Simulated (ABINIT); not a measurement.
LiRh:

```
Rh Li
1.0
     2.65230    0.00000    0.00000
    -1.32615    2.29696    0.00000
     0.00000    0.00000    4.32660
Rh Li
1 1
Direct
  0.66667 0.33333 0.00000
  0.00000 0.00000 0.50000
```

The cell comes from a database or a generator and needn't be the stable form of this composition.

| Quantity | Value |
| --- | --- |
| Program | ABINIT 10.8.3 (patched build) |
| Task | relaxation of cell and atoms |
| Functional | PBEsol |
| Potentials or basis | PseudoDojo NC SR PBEsol v0.4.1 standard |
| Cutoff | 1197 eV |
| k mesh | 8 × 8 × 4 |
| Occupations | fermi-dirac, width 0.05 eV |
| Spin | no spin polarisation |

At the start: pressure -2.6 GPa; volume 13.18 Å³/atom.

Q: How do energy, volume and symmetry change on relaxing?

A: Over 8 steps the energy falls by 2.9 meV/atom and the volume is 12.95 Å³/atom (-1.7 %); space group P-6m2 (No. 187, to 0.05 Å).

Step by step:
| step | energy change (eV) | largest force (eV/Å) | pressure (GPa) | volume (Å³) |
| --- | --- | --- | --- | --- |
| 1 | 0.0000 | 0.0000 | -2.59 | 26.36 |
| 2 | -0.0038 | 0.0000 | -1.49 | 26.15 |
| 3 | -0.0058 | 0.0000 | 0.17 | 25.86 |
| 4 | -0.0058 | 0.0000 | 0.07 | 25.88 |
| 5 | -0.0058 | 0.0000 | 0.00 | 25.90 |
| 6 | -0.0058 | 0.0000 | -0.02 | 25.91 |
| 7 | -0.0058 | 0.0000 | -0.01 | 25.91 |
| 8 | -0.0058 | 0.0000 | 0.00 | 25.91 |

Final structure:
```cif
data_structure
_symmetry_space_group_name_H-M 'P 1'
_symmetry_Int_Tables_number 1
_cell_length_a 2.6280
_cell_length_b 2.6280
_cell_length_c 4.3319
_cell_angle_alpha 90.000
_cell_angle_beta 90.000
_cell_angle_gamma 120.000
_cell_volume 25.91
loop_
_atom_site_label
_atom_site_type_symbol
_atom_site_fract_x
_atom_site_fract_y
_atom_site_fract_z
_atom_site_occupancy
Rh1 Rh 0.66667 0.33333 0.00000 1
Li1 Li 0.00000 0.00000 0.50000 1
```

Caveat: the k mesh is coarse (spacing up to 0.36 Å⁻¹), so the values aren't converged.

Time and hardware: the PBEsol cell relaxation behind this (2 atoms in its input) took 86 s of wall time on 4 MPI ranks of Arm Neoverse V1. The command was `mpirun --bind-to none -np 4 abinit run.abi > log 2>&1`. The host was shared with other jobs, which can slow a run.
